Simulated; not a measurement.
**Ba: energies, forces and stress near the listed structure**

Aim: see how energy, forces, stress and gap of Ba answer to further strains and shifts, swapped elements, distortions that keep the symmetry. Nothing is relaxed unless a step says so.

Program: an electronic-structure code. Level of theory: DFT PBEsol, scalar-relativistic, plane waves, PAW. These are calculated values, not measurements.

## (1) The system as given

It takes space group Cmcm (No. 63, orthorhombic). Conventional cell: a = 7.184 Å, b = 5.034 Å, c = 7.190 Å, α = 90.00°, β = 90.00°, γ = 90.00°. Ba (site symmetry m2m) is surrounded by 8 Ba at 4.37 to 4.41 Å.

Coordinates:

```cif
data_structure
_symmetry_space_group_name_H-M 'Cmcm'
_symmetry_Int_Tables_number 63
_cell_length_a 7.1835
_cell_length_b 5.0338
_cell_length_c 7.1900
_cell_angle_alpha 90.000
_cell_angle_beta 90.000
_cell_angle_gamma 90.000
_cell_volume 260.00
loop_
_atom_site_label
_atom_site_type_symbol
_atom_site_symmetry_multiplicity
_atom_site_Wyckoff_symbol
_atom_site_fract_x
_atom_site_fract_y
_atom_site_fract_z
_atom_site_occupancy
Ba1 Ba 4 c 0.50000 0.75323 0.25000 1
```

The structure comes from the Materials Project (structure only).

## (2) A change within the space group

What differs from the listed cell: strain xx, yy, zz, yz, xz, xy = +1.5, -3.7, +3.1, +0.0, +0.0, +0.0 %; atoms moved by 0.25 Å root mean square, at most 0.25 Å.

Contents of input.yaml:

```yaml
crystal:
  lattice:
    - [3.6451834054, -2.4238794497, 0.0]
    - [3.6451834054, 2.4238794497, 0.0]
    - [0.0, 0.0, 7.4143745896]
  atoms:
    - { symbol: Ba, position: [0.7964381561, 0.2035618439, 0.25] }
    - { symbol: Ba, position: [0.2035618439, 0.7964381561, 0.75] }
basis:
  ecutwfc: 420
kpoints:
  mp_grid: { grid: [10, 10, 6] }
hamiltonian:
  xc: pbesol
scf:
  occupations: { method: gaussian, width: 0.1 }
output:
  forces: true
  stress: true
  eigenvalues: true
```

The program printed, shortened:

```text
Warning: RAYON_NUM_THREADS=1 ignored (pool sized by the plan → 1); use --threads N
[...]
Pseudopotentials: kind: paw
Pseudopotential: Ba, paw, valence charge 10, recommended cutoff 420 eV (normal), Ba.paw
Functional definition: PBEsol
[...]
Crystal: 2 atoms, lattice volume = 131.019 Å³
Basis set: ecut = 420 eV, 2581 PW (Γ), exchange–correlation on 60×60×100 points (8 copies of the dense FFT grid, shifted against one another)
Bands: 14, of which v1, the nominal top of the filled ones, is band 10 counted from 1 (9 counted from 0)
Symmetry: 8 space group operations
Space group: Cmcm (ITA 63), of the structure as read, at distance tolerance 5.1e-5 Å
k-points: 124 of 600
[...]
SCF iter   1: F=—  HF=-11725.112678 eV  |F-HF|=—  |Δ(HF+E_count)|=         —  Δρ=1.54e-3  dr2=2.88e-3  ethr=1.77e-3  ⟨swp⟩=6.5  Hψ=11562  notcnv=0
[...]
SCF iter   6: F=-11725.112853 eV  HF=-11725.112853 eV  |F-HF|=4.77e-10  |Δ(HF+E_count)|=   7.24e-8  Δρ=1.98e-6  dr2=8.47e-9  ethr=4.81e-10  ⟨swp⟩=4.0  Hψ=9627  notcnv=0
[...]
SCF converged after 6 iterations
Free energy (F): -11725.112853 eV
[...]
E sigma→0 (E₀):  -11725.106088 eV
Entropy (-TS):   -0.013529 eV (-6.765 meV/atom)
Fermi energy:    5.432424 eV
[...]
--- Forces (eV/Å), atoms counted from 1 ---
  atom   1  Ba     0.00000000     0.25191385     0.00000000
  atom   2  Ba    -0.00000000    -0.25191385    -0.00000000
[...]
--- Stress (GPa, compression-positive) ---
       -0.941809      -0.000000       0.000000
       -0.000000      -0.853639       0.000000
        0.000000       0.000000      -0.941480
  P = ⅓ Tr σ = -0.9123 GPa (-9.123 kbar)
--- Band table (eV; the first three rows and the last of 124) ---
  k-point 0: bands = ["-23.5085", "-23.4701", "-8.8882", "-8.5476", "-8.4520", "-8.4495", "-8.4387", "-8.4320", "2.7052", "4.5424", "6.3866", "6.4546", "6.8406", "7.1995"]
[...]
```

It took 13 s on 1 thread of an Arm CPU, shared host; peak memory 0.47 GiB.

## (3) A change within the space group

Against the listed cell: strain xx, yy, zz, yz, xz, xy = -3.5, -1.7, -2.9, +0.0, +0.0, +0.0 %; atoms moved by 0.03 Å root mean square, at most 0.03 Å.

Contents of input.yaml:

```yaml
crystal:
  lattice:
    - [3.4663849091, -2.4736386463, 0.0]
    - [3.4663849091, 2.4736386463, 0.0]
    - [0.0, 0.0, 6.978226449]
  atoms:
    - { symbol: Ba, position: [0.7408142677, 0.2591857323, 0.25] }
    - { symbol: Ba, position: [0.2591857323, 0.7408142677, 0.75] }
basis:
  ecutwfc: 420
kpoints:
  mp_grid: { grid: [10, 10, 6] }
hamiltonian:
  xc: pbesol
scf:
  occupations: { method: gaussian, width: 0.1 }
output:
  forces: true
  stress: true
  eigenvalues: true
```

The program printed, shortened:

```text
Warning: RAYON_NUM_THREADS=1 ignored (pool sized by the plan → 1); use --threads N
[...]
Pseudopotentials: kind: paw
Pseudopotential: Ba, paw, valence charge 10, recommended cutoff 420 eV (normal), Ba.paw
Functional definition: PBEsol
[...]
Crystal: 2 atoms, lattice volume = 119.671 Å³
Basis set: ecut = 420 eV, 2357 PW (Γ), exchange–correlation on 60×60×96 points (8 copies of the dense FFT grid, shifted against one another)
Bands: 14, of which v1, the nominal top of the filled ones, is band 10 counted from 1 (9 counted from 0)
Symmetry: 8 space group operations
Space group: Cmcm (ITA 63), of the structure as read, at distance tolerance 4.9e-5 Å
k-points: 124 of 600
[...]
SCF iter   1: F=—  HF=-11725.219583 eV  |F-HF|=—  |Δ(HF+E_count)|=         —  Δρ=1.74e-3  dr2=3.40e-3  ethr=1.77e-3  ⟨swp⟩=6.2  Hψ=11297  notcnv=0
[...]
SCF iter   6: F=-11725.219756 eV  HF=-11725.219756 eV  |F-HF|=1.59e-9  |Δ(HF+E_count)|=   6.30e-8  Δρ=1.64e-6  dr2=3.72e-9  ethr=3.42e-10  ⟨swp⟩=3.7  Hψ=8708  notcnv=0
[...]
SCF converged after 6 iterations
Free energy (F): -11725.219756 eV
[...]
E sigma→0 (E₀):  -11725.213472 eV
Entropy (-TS):   -0.012567 eV (-6.284 meV/atom)
Fermi energy:    6.090990 eV
[...]
--- Forces (eV/Å), atoms counted from 1 ---
  atom   1  Ba    -0.00000000    -0.06111502    -0.00000000
  atom   2  Ba     0.00000000     0.06111502     0.00000000
[...]
--- Stress (GPa, compression-positive) ---
       -0.195140       0.000000      -0.000000
        0.000000      -0.267927       0.000000
       -0.000000       0.000000      -0.291276
  P = ⅓ Tr σ = -0.2514 GPa (-2.514 kbar)
--- Band table (eV; the first three rows and the last of 124) ---
  k-point 0: bands = ["-22.6516", "-22.5976", "-8.0911", "-7.7170", "-7.5490", "-7.5460", "-7.5455", "-7.5423", "3.3297", "5.1823", "6.7616", "7.5034", "7.9482", "8.0114"]
[...]
```

Wall time 12 s (1 thread of an Arm CPU, shared host); peak memory 0.46 GiB.

## (4) A distortion that keeps the symmetry

Against the listed cell: strain xx, yy, zz, yz, xz, xy = +0.5, -1.8, +1.9, +0.0, +0.0, +0.0 %; atoms moved by 0.25 Å root mean square, at most 0.25 Å.

Contents of input.yaml:

```yaml
crystal:
  lattice:
    - [3.6107382953, -2.4715747848, 0.0]
    - [3.6107382953, 2.4715747848, 0.0]
    - [0.0, 0.0, 7.3244271244]
  atoms:
    - { symbol: Ba, position: [0.6971097839, 0.3028902161, 0.25] }
    - { symbol: Ba, position: [0.3028902161, 0.6971097839, 0.75] }
basis:
  ecutwfc: 420
kpoints:
  mp_grid: { grid: [10, 10, 6] }
hamiltonian:
  xc: pbesol
scf:
  occupations: { method: gaussian, width: 0.1 }
output:
  forces: true
  stress: true
  eigenvalues: true
```

The program printed, shortened:

```text
Warning: RAYON_NUM_THREADS=1 ignored (pool sized by the plan → 1); use --threads N
[...]
Pseudopotentials: kind: paw
Pseudopotential: Ba, paw, valence charge 10, recommended cutoff 420 eV (normal), Ba.paw
Functional definition: PBEsol
[...]
Crystal: 2 atoms, lattice volume = 130.729 Å³
Basis set: ecut = 420 eV, 2573 PW (Γ), exchange–correlation on 60×60×100 points (8 copies of the dense FFT grid, shifted against one another)
Bands: 14, of which v1, the nominal top of the filled ones, is band 10 counted from 1 (9 counted from 0)
Symmetry: 8 space group operations
Space group: Cmcm (ITA 63), of the structure as read, at distance tolerance 5.1e-5 Å
k-points: 124 of 600
[...]
SCF iter   1: F=—  HF=-11725.096364 eV  |F-HF|=—  |Δ(HF+E_count)|=         —  Δρ=1.55e-3  dr2=3.08e-3  ethr=1.77e-3  ⟨swp⟩=6.3  Hψ=11469  notcnv=0
[...]
SCF iter   6: F=-11725.096446 eV  HF=-11725.096446 eV  |F-HF|=2.46e-9  |Δ(HF+E_count)|=   5.14e-8  Δρ=2.30e-6  dr2=1.19e-8  ethr=5.00e-10  ⟨swp⟩=5.8  Hψ=9055  notcnv=0
[...]
SCF converged after 6 iterations
Free energy (F): -11725.096446 eV
[...]
E sigma→0 (E₀):  -11725.089671 eV
Entropy (-TS):   -0.013549 eV (-6.775 meV/atom)
Fermi energy:    5.438082 eV
[...]
--- Forces (eV/Å), atoms counted from 1 ---
  atom   1  Ba    -0.00000000    -0.29824249    -0.00000000
  atom   2  Ba     0.00000000     0.29824249     0.00000000
[...]
--- Stress (GPa, compression-positive) ---
       -0.975878       0.000000      -0.000000
        0.000000      -1.011120       0.000000
       -0.000000       0.000000      -0.739851
  P = ⅓ Tr σ = -0.9089 GPa (-9.089 kbar)
--- Band table (eV; the first three rows and the last of 124) ---
  k-point 0: bands = ["-23.4978", "-23.4550", "-8.8938", "-8.5423", "-8.4415", "-8.4389", "-8.4214", "-8.4148", "2.7224", "4.5909", "6.3570", "6.4697", "6.9219", "7.1087"]
[...]
```

It took 12 s on 1 thread of an Arm CPU, shared host; peak memory 0.47 GiB.

## (5) Substitution of an element, cell strained: Ba → Ca, first probe

Against the listed cell: Ca takes all sites of Ba, and lengths are scaled by 0.891 as a first guess of the size; strain xx, yy, zz, yz, xz, xy = +3.4, +3.4, +3.4, +0.0, +0.0, +0.0 %.

Contents of input.yaml:

```yaml
crystal:
  lattice:
    - [3.3085638749, -2.3184473851, 0.0]
    - [3.3085638749, 2.3184473851, 0.0]
    - [0.0, 0.0, 6.6231131273]
  atoms:
    - { symbol: Ca, position: [0.74677397, 0.25322603, 0.25] }
    - { symbol: Ca, position: [0.25322603, 0.74677397, 0.75] }
basis:
  ecutwfc: 420
kpoints:
  mp_grid: { grid: [6, 6, 4] }
hamiltonian:
  xc: pbesol
scf:
  occupations: { method: gaussian, width: 0.1 }
output:
  forces: true
  stress: true
  eigenvalues: true
```

The program printed, shortened:

```text
Warning: RAYON_NUM_THREADS=1 ignored (pool sized by the plan → 1); use --threads N
[...]
Pseudopotentials: kind: paw
Pseudopotential: Ca, paw, valence charge 10, recommended cutoff 420 eV (normal), Ca.paw
Functional definition: PBEsol
[...]
Crystal: 2 atoms, lattice volume = 101.608 Å³
Basis set: ecut = 420 eV, 1959 PW (Γ), exchange–correlation on 60×60×90 points (8 copies of the dense FFT grid, shifted against one another)
Bands: 14, of which v1, the nominal top of the filled ones, is band 10 counted from 1 (9 counted from 0)
Symmetry: 8 space group operations
Space group: Cmcm (ITA 63), of the structure as read, at distance tolerance 4.7e-5 Å
k-points: 39 of 144
[...]
SCF iter   1: F=—  HF=-3587.223207 eV  |F-HF|=—  |Δ(HF+E_count)|=         —  Δρ=2.16e-3  dr2=6.06e-3  ethr=1.77e-3  ⟨swp⟩=6.9  Hψ=3578  notcnv=0
[...]
SCF iter   6: F=-3587.221372 eV  HF=-3587.221372 eV  |F-HF|=2.54e-9  |Δ(HF+E_count)|=   2.73e-8  Δρ=2.42e-6  dr2=9.05e-9  ethr=5.00e-10  ⟨swp⟩=6.3  Hψ=2979  notcnv=0
[...]
SCF converged after 6 iterations
Free energy (F): -3587.221372 eV
[...]
E sigma→0 (E₀):  -3587.211191 eV
Entropy (-TS):   -0.020362 eV (-10.181 meV/atom)
Fermi energy:    3.758067 eV
[...]
--- Forces (eV/Å), atoms counted from 1 ---
  atom   1  Ca     0.00000000    -0.02156972     0.00000000
  atom   2  Ca     0.00000000     0.02156972     0.00000000
[...]
--- Stress (GPa, compression-positive) ---
       -2.867419       0.000000       0.000000
        0.000000      -2.813401       0.000000
        0.000000       0.000000      -2.542319
  P = ⅓ Tr σ = -2.7410 GPa (-27.410 kbar)
--- Band table (eV; the first three rows and the last of 39) ---
  k-point 0: bands = ["-38.6204", "-38.6143", "-19.6910", "-19.6503", "-19.6262", "-19.6239", "-19.6231", "-19.6208", "0.0036", "2.8902", "3.5800", "5.0080", "5.7246", "5.7557"]
[...]
```

Run time: 3.1 s. Hardware: 1 thread of an Arm CPU, shared host; peak memory 0.33 GiB.

## (6) Substitution of an element, cell strained: Ba → Ca

input.yaml, as its differences from that of step 5:

```diff
@@ -11,3 +11,3 @@
 kpoints:
-  mp_grid: { grid: [6, 6, 4] }
+  mp_grid: { grid: [12, 12, 6] }
 hamiltonian:
```

The program printed, shortened:

```text
Warning: RAYON_NUM_THREADS=1 ignored (pool sized by the plan → 1); use --threads N
[...]
Pseudopotentials: kind: paw
Pseudopotential: Ca, paw, valence charge 10, recommended cutoff 420 eV (normal), Ca.paw
Functional definition: PBEsol
[...]
Crystal: 2 atoms, lattice volume = 101.608 Å³
Basis set: ecut = 420 eV, 1959 PW (Γ), exchange–correlation on 60×60×90 points (8 copies of the dense FFT grid, shifted against one another)
Bands: 14, of which v1, the nominal top of the filled ones, is band 10 counted from 1 (9 counted from 0)
Symmetry: 8 space group operations
Space group: Cmcm (ITA 63), of the structure as read, at distance tolerance 4.7e-5 Å
k-points: 172 of 864
[...]
SCF iter   1: F=—  HF=-3587.233082 eV  |F-HF|=—  |Δ(HF+E_count)|=         —  Δρ=2.16e-3  dr2=5.90e-3  ethr=1.77e-3  ⟨swp⟩=6.9  Hψ=15826  notcnv=0
[...]
SCF iter   6: F=-3587.231372 eV  HF=-3587.231372 eV  |F-HF|=1.29e-8  |Δ(HF+E_count)|=   5.83e-8  Δρ=3.64e-6  dr2=2.85e-8  ethr=5.00e-10  ⟨swp⟩=6.3  Hψ=12451  notcnv=0
[...]
SCF converged after 6 iterations
Free energy (F): -3587.231372 eV
[...]
E sigma→0 (E₀):  -3587.223211 eV
Entropy (-TS):   -0.016322 eV (-8.161 meV/atom)
Fermi energy:    3.735167 eV
[...]
--- Forces (eV/Å), atoms counted from 1 ---
  atom   1  Ca     0.00000000    -0.02170221     0.00000000
  atom   2  Ca     0.00000000     0.02170221     0.00000000
[...]
--- Stress (GPa, compression-positive) ---
       -2.797355       0.000000       0.000000
        0.000000      -2.785088       0.000000
        0.000000       0.000000      -2.667853
  P = ⅓ Tr σ = -2.7501 GPa (-27.501 kbar)
--- Band table (eV; the first three rows and the last of 172) ---
  k-point 0: bands = ["-38.6179", "-38.6119", "-19.6903", "-19.6462", "-19.6220", "-19.6217", "-19.6209", "-19.6201", "0.0036", "2.8911", "3.5795", "5.0094", "5.7252", "5.7576"]
[...]
```

Run time: 13 s. Hardware: 1 thread of an Arm CPU, shared host; peak memory 0.46 GiB.

[end of part 1 of 2]
